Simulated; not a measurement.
# Pt: a line through a two-coordinate scan, part 2 of 2

Aim: follow the energy of Pt (Im-3m, No. 229; 1 atom in the cell) along one coordinate, length along [111] over the lengths across it, with the other held at volume per atom = 17.02 Å³.

DFT PBEsol, scalar-relativistic, plane waves, PAW. The steps go on from the part before.

## (6) Point (17.02 Å³, 0.672)

File input.yaml:

```yaml
crystal:
  lattice:
    - [-2.0515538051, 1.6477167676, 1.6477167676]
    - [1.6477167676, -2.0515538051, 1.6477167676]
    - [1.6477167676, 1.6477167676, -2.0515538051]
  atoms:
    - { symbol: Pt, position: [0.0, 0.0, 0.0] }
basis:
  ecutwfc: 420
kpoints:
  mp_grid: { grid: [22, 22, 22] }
hamiltonian:
  xc: pbesol
  pseudopotentials: { kind: paw, paw: { folder: soft_1 } }
scf:
  occupations: { method: gaussian, width: 0.15 }
output:
  forces: true
  stress: true
  eigenvalues: true
  write_density: true
  write_potential: true
  elf: true
  volumetric_format: npy
```

On the command line:

```sh
dft run input.yaml --threads 1 --pin off --max-ram 2048MiB --backend cpu --events-out ev --progress --plain --runs-dir out
```

Log, cut to the lines that bear on the results:

```text
Warning: <dir> the record states the generating functional pbe (its physics header spells it `PBE`), which answers neither for hamiltonian.xc's functional nor for the pbesol family's — results may be inconsistent (PPs are generated against a specific XC)
Warning: RAYON_NUM_THREADS=1 ignored (pool sized by the plan → 1); use --threads N
[...]
Pseudopotentials: kind: paw
Pseudopotential: Pt, paw, valence charge 18, recommended cutoff 420 eV (normal), <dir>
Functional definition: PBEsol
[...]
Crystal: 1 atoms, lattice volume = 17.022 Å³
Basis set: ecut = 420 eV, 345 PW (Γ), exchange–correlation on 48×48×48 points (8 copies of the dense FFT grid, shifted against one another)
Bands: 13, of which v1, the nominal top of the filled ones, is band 9 counted from 1 (8 counted from 0)
Symmetry: 12 space group operations
Space group: R-3m (ITA 166), of the structure as read, at distance tolerance 2.6e-5 Å
k-points: 1024 of 10648
[...]
SCF iter   1: F=—  HF=-12383.473789 eV  |F-HF|=—  |Δ(HF+E_count)|=         —  Δρ=7.57e-2  dr2=9.14e-1  ethr=3.10e-3  ⟨swp⟩=4.8  Hψ=71244  notcnv=0
[...]
SCF iter   6: F=-12383.172756 eV  HF=-12383.172756 eV  |F-HF|=1.78e-9  |Δ(HF+E_count)|=   1.63e-7  Δρ=5.62e-6  dr2=2.45e-9  ethr=5.56e-10  ⟨swp⟩=8.2  Hψ=85171  notcnv=0
[...]
SCF converged after 6 iterations
Free energy (F): -12383.172756 eV
[...]
E sigma→0 (E₀):  -12383.168052 eV
Entropy (-TS):   -0.009409 eV (-9.409 meV/atom)
Fermi energy:    20.244766 eV
[...]
--- Forces (eV/Å), atoms counted from 1 ---
  atom   1  Pt    -0.00000000     0.00000000     0.00000000
[...]
--- Stress (GPa, compression-positive) ---
       44.553297      63.603971      63.603971
       63.603971      44.553297      63.603971
       63.603971      63.603971      44.553297
  P = ⅓ Tr σ = 44.5533 GPa (445.533 kbar)
--- Band table (eV; the first three rows and the last of 1024) ---
  k-point 0: bands = ["-78.8805", "-32.6822", "-32.6822", "-32.1755", "10.0375", "12.1954", "16.2970", "16.2970", "20.8878", "20.8878", "32.7908", "34.8015", "34.8015"]
[...]
```

Wall time 12 s (1 thread of Intel Xeon Platinum 8488C (Sapphire Rapids), shared host); peak memory 0.53 GiB.

Axes a, b and c in the maps are those of this run's conventional cell (a, b, c = 5.232, 5.232, 2.154 Å).

Density in a lattice plane of the grid's cell (edges 5.23 and 2.15 Å, at 0.000 of the third edge), which holds Pt.

Ten even steps from '0' (0.13 e/Å³) to '9' (11.86 e/Å³):
```
875210000000000000001257
543100000000000000000134
211000000000000000000011
000000000000000000000000
211000000000000000000011
543100000000000000000134
875210000000000000001257
996310000000000000001369
```
Columns run along the first of these edges and rows up along the second, over one cell in 24 and 8 even steps from the bottom left corner. Atoms in the plane (fractional): Pt at (0.00, 0.00).

ELF in the same plane.

Ten even steps from ' ' (0.15) to '@' (0.63):
```
@@%%%%##++--..                      ..--++##%%%%
%%%%##++--::..          ..          ..::--++##%%
++++==--::..          ......          ..::--==++
::------::..        ..........        ..::------
++++==--::..          ......          ..::--==++
%%%%##++--::..          ..          ..::--++##%%
@@%%%%##++--..                      ..--++##%%%%
@@@@%%%%**--::..                  ..::--**%%%%@@
```
Columns run along the first of these edges and rows up along the second, over one cell in 24 and 8 even steps from the bottom left corner. Atoms in the plane (fractional): Pt at (0.00, 0.00).

Both are smooth fields of the valence electrons: close to the nuclei they are not physical.

On the map this point reads 2104 meV/atom.

## (7) Point (17.02 Å³, 0.820)

File input.yaml:

```yaml
crystal:
  lattice:
    - [-1.8350735224, 1.627438234, 1.627438234]
    - [1.627438234, -1.8350735224, 1.627438234]
    - [1.627438234, 1.627438234, -1.8350735224]
  atoms:
    - { symbol: Pt, position: [0.0, 0.0, 0.0] }
basis:
  ecutwfc: 420
kpoints:
  mp_grid: { grid: [22, 22, 22] }
hamiltonian:
  xc: pbesol
  pseudopotentials: { kind: paw, paw: { folder: soft_1 } }
scf:
  occupations: { method: gaussian, width: 0.15 }
output:
  forces: true
  stress: true
  eigenvalues: true
```

On the command line:

```sh
dft run input.yaml --threads 1 --pin off --max-ram 2048MiB --backend cpu --events-out ev --progress --plain --runs-dir out
```

Log, cut to the lines that bear on the results:

```text
Warning: <dir> the record states the generating functional pbe (its physics header spells it `PBE`), which answers neither for hamiltonian.xc's functional nor for the pbesol family's — results may be inconsistent (PPs are generated against a specific XC)
Warning: RAYON_NUM_THREADS=1 ignored (pool sized by the plan → 1); use --threads N
[...]
[... 3 set-up lines as earlier in the session ...]
[...]
Crystal: 1 atoms, lattice volume = 17.022 Å³
Basis set: ecut = 420 eV, 333 PW (Γ), exchange–correlation on 40×40×40 points (8 copies of the dense FFT grid, shifted against one another)
Bands: 13, of which v1, the nominal top of the filled ones, is band 9 counted from 1 (8 counted from 0)
[... 2 set-up lines as earlier in the session ...]
k-points: 1024 of 10648
[...]
SCF iter   1: F=—  HF=-12385.101980 eV  |F-HF|=—  |Δ(HF+E_count)|=         —  Δρ=8.07e-2  dr2=1.12e0  ethr=3.10e-3  ⟨swp⟩=4.8  Hψ=65647  notcnv=0
[...]
SCF iter   6: F=-12384.742721 eV  HF=-12384.742721 eV  |F-HF|=4.27e-8  |Δ(HF+E_count)|=   4.73e-7  Δρ=2.18e-5  dr2=6.45e-8  ethr=5.56e-10  ⟨swp⟩=5.1  Hψ=57742  notcnv=0
[...]
SCF converged after 6 iterations
Free energy (F): -12384.742721 eV
[...]
E sigma→0 (E₀):  -12384.733643 eV
Entropy (-TS):   -0.018156 eV (-18.156 meV/atom)
Fermi energy:    19.621048 eV
[...]
--- Forces (eV/Å), atoms counted from 1 ---
  atom   1  Pt    -0.00000000     0.00000000    -0.00000000
[...]
--- Stress (GPa, compression-positive) ---
       -8.449802      20.105516      20.105516
       20.105516      -8.449802      20.105516
       20.105516      20.105516      -8.449802
  P = ⅓ Tr σ = -8.4498 GPa (-84.498 kbar)
--- Band table (eV; the first three rows and the last of 1024) ---
  k-point 0: bands = ["-78.4759", "-32.3882", "-32.3882", "-32.3425", "10.6360", "14.4402", "16.7947", "16.7947", "19.3084", "19.3084", "34.4954", "36.6574", "36.6574"]
[...]
```

It took 8.3 s on 1 thread of Intel Xeon Platinum 8488C (Sapphire Rapids), shared host; peak memory 0.54 GiB.

That is 534 meV/atom from the zero.

## (8) Point (17.02 Å³, 1.000)

input.yaml: that of step 7 with these lines changed.

```diff
@@ -2,5 +2,5 @@
   lattice:
-    - [-1.8350735224, 1.627438234, 1.627438234]
-    - [1.627438234, -1.8350735224, 1.627438234]
-    - [1.627438234, 1.627438234, -1.8350735224]
+    - [-1.6205043392, 1.6205043392, 1.6205043392]
+    - [1.6205043392, -1.6205043392, 1.6205043392]
+    - [1.6205043392, 1.6205043392, -1.6205043392]
   atoms:
```

On the command line:

```sh
dft run input.yaml --threads 1 --pin off --max-ram 2048MiB --backend cpu --events-out ev --progress --plain --runs-dir out
```

Log, cut to the lines that bear on the results:

```text
[...]
SCF converged after 7 iterations
Free energy (F): -12385.130590 eV
[...]
E sigma→0 (E₀):  -12385.123414 eV
Entropy (-TS):   -0.014351 eV (-14.351 meV/atom)
Fermi energy:    19.512146 eV
[...]
--- Forces (eV/Å), atoms counted from 1 ---
  atom   1  Pt    -0.00000000    -0.00000000    -0.00000000
[...]
--- Stress (GPa, compression-positive) ---
      -22.936324       0.000000       0.000000
        0.000000     -22.936324      -0.000000
        0.000000      -0.000000     -22.936324
  P = ⅓ Tr σ = -22.9363 GPa (-229.363 kbar)
--- Band table (eV; the first three rows and the last of 328) ---
  k-point 0: bands = ["-78.4666", "-32.4022", "-32.4022", "-32.4022", "10.6836", "16.4074", "16.4074", "16.4074", "18.6616", "18.6616", "36.5256", "36.5256", "36.5256"]
[...]
```

It took 2.5 s on 1 thread of Intel Xeon Platinum 8488C (Sapphire Rapids), shared host; peak memory 0.41 GiB.

That is 147 meV/atom from the zero.

## (9) Point (17.02 Å³, 1.219)

input.yaml: that of step 8 with these lines changed.

```diff
@@ -2,5 +2,5 @@
   lattice:
-    - [-1.6205043392, 1.6205043392, 1.6205043392]
-    - [1.6205043392, -1.6205043392, 1.6205043392]
-    - [1.6205043392, 1.6205043392, -1.6205043392]
+    - [-1.4058923413, 1.6277529323, 1.6277529323]
+    - [1.6277529323, -1.4058923413, 1.6277529323]
+    - [1.6277529323, 1.6277529323, -1.4058923413]
   atoms:
```

On the command line:

```sh
dft run input.yaml --threads 1 --pin off --max-ram 2048MiB --backend cpu --events-out ev --progress --plain --runs-dir out
```

Log, cut to the lines that bear on the results:

```text
[...]
SCF converged after 6 iterations
Free energy (F): -12384.984362 eV
[...]
E sigma→0 (E₀):  -12384.976491 eV
Entropy (-TS):   -0.015742 eV (-15.742 meV/atom)
Fermi energy:    19.422422 eV
[...]
--- Forces (eV/Å), atoms counted from 1 ---
  atom   1  Pt     0.00000000     0.00000000     0.00000000
[...]
--- Stress (GPa, compression-positive) ---
      -14.911374      -4.350568      -4.350568
       -4.350568     -14.911374      -4.350568
       -4.350568      -4.350568     -14.911374
  P = ⅓ Tr σ = -14.9114 GPa (-149.114 kbar)
--- Band table (eV; the first three rows and the last of 1024) ---
  k-point 0: bands = ["-78.4441", "-32.3713", "-32.3713", "-32.3538", "10.6788", "15.3311", "15.3311", "17.9802", "19.0560", "19.0560", "35.3176", "35.3176", "38.9361"]
[...]
```

Run time: 8.2 s. Hardware: 1 thread of Intel Xeon Platinum 8488C (Sapphire Rapids), shared host; peak memory 0.54 GiB.

Energy on the map's scale: 293 meV/atom.

## (10) Grid point (17.02 Å³, 1.487)

input.yaml: that of step 9 with these lines changed.

```diff
@@ -2,5 +2,5 @@
   lattice:
-    - [-1.4058923413, 1.6277529323, 1.6277529323]
-    - [1.6277529323, -1.4058923413, 1.6277529323]
-    - [1.6277529323, 1.6277529323, -1.4058923413]
+    - [-1.189280896, 1.6502278091, 1.6502278091]
+    - [1.6502278091, -1.189280896, 1.6502278091]
+    - [1.6502278091, 1.6502278091, -1.189280896]
   atoms:
```

On the command line:

```sh
dft run input.yaml --threads 1 --pin off --max-ram 2048MiB --backend cpu --events-out ev --progress --plain --runs-dir out
```

Log, cut to the lines that bear on the results:

```text
[...]
SCF converged after 6 iterations
Free energy (F): -12384.846108 eV
[...]
E sigma→0 (E₀):  -12384.836094 eV
Entropy (-TS):   -0.020027 eV (-20.027 meV/atom)
Fermi energy:    19.518084 eV
[...]
--- Forces (eV/Å), atoms counted from 1 ---
  atom   1  Pt     0.00000000    -0.00000000    -0.00000000
[...]
--- Stress (GPa, compression-positive) ---
       -3.054131      -1.270960      -1.270960
       -1.270960      -3.054131      -1.270960
       -1.270960      -1.270960      -3.054131
  P = ⅓ Tr σ = -3.0541 GPa (-30.541 kbar)
--- Band table (eV; the first three rows and the last of 1024) ---
  k-point 0: bands = ["-78.5277", "-32.4217", "-32.4217", "-32.3903", "10.6838", "14.2698", "14.2698", "19.1475", "19.6713", "19.6713", "34.6857", "34.6857", "38.2148"]
[...]
```

Run time: 9.8 s. Hardware: 1 thread of Intel Xeon Platinum 8488C (Sapphire Rapids), shared host; peak memory 0.54 GiB.

That is 431 meV/atom from the zero.

## (11) Point (17.02 Å³, 2.211)

input.yaml: that of step 10 with these lines changed.

```diff
@@ -2,5 +2,5 @@
   lattice:
-    - [-1.189280896, 1.6502278091, 1.6502278091]
-    - [1.6502278091, -1.189280896, 1.6502278091]
-    - [1.6502278091, 1.6502278091, -1.189280896]
+    - [-0.7417294898, 1.7460434091, 1.7460434091]
+    - [1.7460434091, -0.7417294898, 1.7460434091]
+    - [1.7460434091, 1.7460434091, -0.7417294898]
   atoms:
```

On the command line:

```sh
dft run input.yaml --threads 1 --pin off --max-ram 2048MiB --backend cpu --events-out ev --progress --plain --runs-dir out
```

Log, cut to the lines that bear on the results:

```text
[...]
SCF converged after 6 iterations
Free energy (F): -12384.842022 eV
[...]
E sigma→0 (E₀):  -12384.834462 eV
Entropy (-TS):   -0.015121 eV (-15.121 meV/atom)
Fermi energy:    19.681419 eV
[...]
--- Forces (eV/Å), atoms counted from 1 ---
  atom   1  Pt     0.00000000     0.00000000     0.00000000
[...]
--- Stress (GPa, compression-positive) ---
        3.101007      -0.543265      -0.543265
       -0.543265       3.101007      -0.543265
       -0.543265      -0.543265       3.101007
  P = ⅓ Tr σ = 3.1010 GPa (31.010 kbar)
--- Band table (eV; the first three rows and the last of 1024) ---
  k-point 0: bands = ["-78.6478", "-32.5027", "-32.4955", "-32.4955", "10.6955", "13.6317", "13.6317", "19.9606", "19.9606", "20.0557", "34.5941", "35.4958", "35.4958"]
[...]
```

Wall time 9.2 s (1 thread of Intel Xeon Platinum 8488C (Sapphire Rapids), shared host); peak memory 0.54 GiB.

That is 435 meV/atom from the zero.

## (12) The line in numbers

The summary covers parts 1 to 2.

| length along [111] over the lengths across it, relative to the cubic cell | step | energy (meV/atom) | slope (meV/atom per unit) | pressure (GPa) |
| --- | --- | --- | --- | --- |
| 0.452 | 3 | 18575 | −201793 | 435 |
| 0.551 | 5 | 6709 | −64650 | 170 |
| 0.672 | 6 | 2104 | −20097 | 45 |
| 0.820 | 7 | 534 | −5209 | −8 |
| 1.000 | 8 | 147 | 0 | −23 |
| 1.219 | 9 | 293 | 758 | −15 |
| 1.487 | 10 | 431 | 182 | −3 |
| 1.813 | – | 434 | −46 | 3 |
| 2.211 | 11 | 435 | 52 | 3 |

Energies count from the relaxed crystal. Rows without a step come from runs not printed here or follow by symmetry. Slopes come from the forces (and the stress, where the cell changes), not from differences of energies.

```csv
run,outcome
"step 4, run with ecutwfc 500 eV, occupations.method cold, occupations.width 0.05 (against step 3)",-7.7 meV/atom
```

The lowest point of the line is at 1.000, 147 meV/atom from the zero. Energies and slopes round the minimum, fitted together, put the minimum at 0.9998, with a curvature of about 14000 meV/atom per (unit)². The highest point computed, at 0.452, lies 18428 meV/atom above the lowest. This is one cut through a surface in two coordinates; the map's lowest point lies off it. Spin-orbit coupling is left out for Pt.
